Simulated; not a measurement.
# CH₆AlNO: a spread of methods and bases, part 2 of 2

Gaussian basis; the settings change from run to run. The steps go on from the part before.

## 9. B97M-V/aug-cc-pVTZ

Options: multiplicity 3, restricted open-shell orbitals, a grid of angular degree 11, the search for lower states set to light.

in.yaml reads:

```yaml
crystal:
  periodic: [false, false, false]
  atoms:
    - {symbol: C, position_ang: [-1.256264, 1.059351, -0.079900]}
    - {symbol: Al, position_ang: [0.360053, -0.011776, -0.153932]}
    - {symbol: N, position_ang: [0.497477, -1.553413, 0.706759]}
    - {symbol: O, position_ang: [1.665826, 0.571508, -1.074407]}
    - {symbol: H, position_ang: [-1.627816, 1.276864, -1.085262]}
    - {symbol: H, position_ang: [-1.064748, 2.023639, 0.399944]}
    - {symbol: H, position_ang: [-2.058001, 0.565591, 0.474656]}
    - {symbol: H, position_ang: [-0.239849, -1.950770, 1.265797]}
    - {symbol: H, position_ang: [1.301333, -2.159042, 0.719485]}
    - {symbol: H, position_ang: [2.504890, 0.126749, -1.170141]}
basis:
  gaussian: {orbitals: aug-cc-pVTZ, final_grid: {core_spheres: 5, valence_spheres: 4, degree: 11}}
magnetization: {spin_polarized: false, initial_magnetization: 2}
hamiltonian: {xc: {name: B97M-V}}
scf: {lower_state_search: light}
```

The run is started by

```sh
> dft run in.yaml --threads 2 --pin off --events-out ev --progress --plain --max-ram 32768MiB --backend cpu
```

The program printed:

```text
Functional definition: B97M-V
  name "B97M-V"
  cite "Mardirossian & Head-Gordon, J. Chem. Phys. 142, 074111 (2015) doi:10.1063/1.4907719"
  cite "Becke, J. Chem. Phys. 107, 8554 (1997) doi:10.1063/1.475007"
  cite "Vydrov & Van Voorhis, J. Chem. Phys. 133, 244103 (2010) doi:10.1063/1.3521275"
  # Of w^i u^j: cxij and so on, Table III.
  parameter cx00 = 1.000
  parameter cx01 = 1.308
  parameter cx02 = 1.901
  parameter cx10 = 0.416
  parameter cx11 = 3.070
  parameter css00 = 1.000
  parameter css02 = -1.855
  parameter css10 = -5.668
  parameter css32 = -20.497
  parameter css42 = -20.364
  parameter cos00 = 1.000
  parameter cos01 = 1.573
  parameter cos03 = -6.298
  parameter cos10 = 2.535
  parameter cos32 = -6.427
  parameter b = 6.0
  parameter c = 0.01
  gx(w, u) = cx00 + cx01*u + cx02*u^2 + (cx10 + cx11*u)*w
  gss(w, u) = css00 + css02*u^2 + css10*w + (css32*w^3 + css42*w^4)*u^2
  gos(w, u) = cos00 + cos01*u + cos03*u^3 + cos10*w + cos32*w^3*u^2
  exchange = spin_sum(e_x_unif_s*gx(b97_w, b97_u_x))
  correlation = spin_sum(e_c_pw_mod_same_spin*gss(b97_w, b97_u_same))
      + integral(e_c_pw_mod_opposite_spin*gos(b97_w_opposite, b97_u_opposite)) + vv10(b, c)
1357 factors; their error is unknown
mean field evaluation 1: about -11247.7279 eV, gradient 9.2e1 eV
mean field evaluation 2: about -11131.1222 eV, gradient 1.8e2 eV
mean field evaluation 4: about -11261.0538 eV, gradient 3.6e1 eV
mean field evaluation 8: about -11266.0923 eV, gradient 6.2e0 eV
mean field evaluation 16: about -11247.6952 eV, gradient 9.2e1 eV
mean field evaluation 32: about -11260.2253 eV, gradient 3.6e1 eV
mean field evaluation 64: about -11263.5787 eV, gradient 7.7e0 eV
mean field evaluation 96: about -11153.4288 eV, gradient 1.3e2 eV
mean field evaluation 128: about -11199.9840 eV, gradient 9.2e1 eV
mean field -11266.40532554 eV, -414.0327590697 hartree, gradient 1.0e-5 eV, S^2 2.000000; 9 other end points of the search recorded, 0 dependent functions left out
reference -11266.40540474 eV, -414.0327619804 hartree; 21, 19 occupied and 305, 307 virtual orbitals, 1357 factors
Total energy: -11266.40540474 eV, -414.0327619804 hartree
```

It took 5 min on 2 threads, shared host; peak memory 1.7 GiB.

## 10. revPBE0/6-31++G**

Options: D4 dispersion, relativity set to scalar, high accuracy.

in.yaml: that of step 9 with these lines changed.

```diff
@@ -14,5 +14,5 @@
 basis:
-  gaussian: {orbitals: aug-cc-pVTZ, final_grid: {core_spheres: 5, valence_spheres: 4, degree: 11}}
-magnetization: {spin_polarized: false, initial_magnetization: 2}
-hamiltonian: {xc: {name: B97M-V}}
-scf: {lower_state_search: light}
+  gaussian: {orbitals: "6-31++G**"}
+hamiltonian: {xc: {name: revPBE0}, dispersion: d4, pseudopotentials: {relativity: scalar}}
+accuracy: high
+output: {forces: true}
```

The command is unchanged.

The program printed:

```text
Functional definition: revPBE0
  name "revPBE0"
  cite "Zhang & Yang, Phys. Rev. Lett. 80, 890 (1998) doi:10.1103/PhysRevLett.80.890"
  cite "Adamo & Barone, J. Chem. Phys. 110, 6158 (1999) doi:10.1063/1.478522"
  cite "Perdew, Burke & Ernzerhof, Phys. Rev. Lett. 77, 3865 (1996) doi:10.1103/PhysRevLett.77.3865"
  parameter a = 0.25
  parameter kappa = 1.245
  parameter beta = 0.06672455060314922
  exchange = (1 - a)*pbe_x(kappa = kappa, mu = beta*pi^2/3) + a*exact_x
  correlation = pbe_c(beta = beta)
2454 factors; integrals over basis functions are off by at most 1.0e-8 eV
mean field evaluation 1: about -11263.4090 eV, gradient 9.5e1 eV
mean field evaluation 2: about -11242.9466 eV, gradient 1.3e2 eV
mean field evaluation 4: about -11281.0088 eV, gradient 7.3e0 eV
mean field evaluation 8: about -11281.2482 eV, gradient 3.6e-1 eV
mean field evaluation 16: about -11281.2484 eV, gradient 1.0e-5 eV
mean field -11281.24843761 eV, -414.5782333775 hartree, gradient 6.1e-8 eV, S^2 0.000000; 0 other end points of the search recorded, 0 dependent functions left out
the calculation of the forces begins
reference -11281.24844441 eV, -414.5782336272 hartree; 20, 20 occupied and 96, 96 virtual orbitals, 2454 factors
Total energy: -11281.60005389 eV, -414.5911550373 hartree
Relativity: scalar
Atom 0 at    -1.256264     1.059351    -0.079900 Å, force    -0.049801     0.025734     0.004733 eV/Å
Atom 1 at     0.360053    -0.011776    -0.153932 Å, force    -0.429347     0.144974     0.105740 eV/Å
Atom 2 at     0.497477    -1.553413     0.706759 Å, force     0.043822    -0.267403     0.139634 eV/Å
Atom 3 at     1.665826     0.571508    -1.074407 Å, force     0.381986     0.210772    -0.292127 eV/Å
Atom 4 at    -1.627816     1.276864    -1.085262 Å, force    -0.034140     0.018782    -0.082509 eV/Å
Atom 5 at    -1.064748     2.023639     0.399944 Å, force     0.015300     0.079791     0.039246 eV/Å
Atom 6 at    -2.058001     0.565591     0.474656 Å, force    -0.068643    -0.041202     0.046058 eV/Å
Atom 7 at    -0.239849    -1.950770     1.265797 Å, force    -0.091682    -0.052926     0.072187 eV/Å
Atom 8 at     1.301333    -2.159042     0.719485 Å, force     0.099167    -0.091144     0.010239 eV/Å
Atom 9 at     2.504890     0.126749    -1.170141 Å, force     0.133339    -0.027377    -0.043200 eV/Å
Dipole moment:     0.066476    -0.350293     0.182634 e Å
```

Run time: 12 s. Hardware: 2 threads, shared host; peak memory 0.49 GiB.

Largest force 0.525 eV/Å, dipole 1.92 D.

## 11. All runs side by side

```csv
level,charge,multiplicity,geometry,functions,energy (eV),time
r2SCAN50/def2-mTZVPP,1,2,relaxed,119,-11259.552,7.5 s
SPW92/aug-cc-pVDZ,0,1,relaxed,150,-11205.424,1.7 s
PBEsol/aug-pcseg-2,0,1,relaxed,326,-11234.185,19 s
r2SCAN/def2-TZVPD,0,1,scaled,211,-11270.408,6.5 s
r2SCAN50/def2-TZVPP,0,1,scaled,219,-11268.782,28 s
BHLYP/STO-3G,0,1,"relaxed, point charge",30,-11127.668,0.9 s
BLYP/cc-pVTZ,0,1,"scaled, point charge",208,-11272.097,3.2 s
B97M-V/aug-cc-pVTZ,0,3,relaxed,326,-11266.405,5 min
revPBE0/6-31++G**,0,1,relaxed,116,-11281.600,12 s
```

## 12. What came out

The summary covers parts 1 to 2.

| quantity | value |
| --- | --- |
| runs | 9 |
| quickest | BHLYP/STO-3G, 0.9 s |
| slowest | B97M-V/aug-cc-pVTZ, 5 min |
| spread of total energies, same state and geometry | 76.2 eV |
| dipole, same state and geometry | 1.69 to 1.92 D |

**Reading.** Run time spans a factor of 336, from BHLYP/STO-3G to B97M-V/aug-cc-pVTZ. The jobs differ in tasks and options as well as level. Total energies at one charge and spin differ by 76 eV between levels, so only differences within one level mean anything. Some of these runs are scalar-relativistic and others not, which shifts the totals of all-electron atoms past neon by eV; core potentials, where a basis has them, take the core out of the total altogether. At the PBE0-D4/def2-TZVP geometry and in the same state, runs without warnings or point charges leave forces up to 0.57 eV/Å (PBEsol/aug-pcseg-2), against 2.9 eV/Å where the atoms were moved.
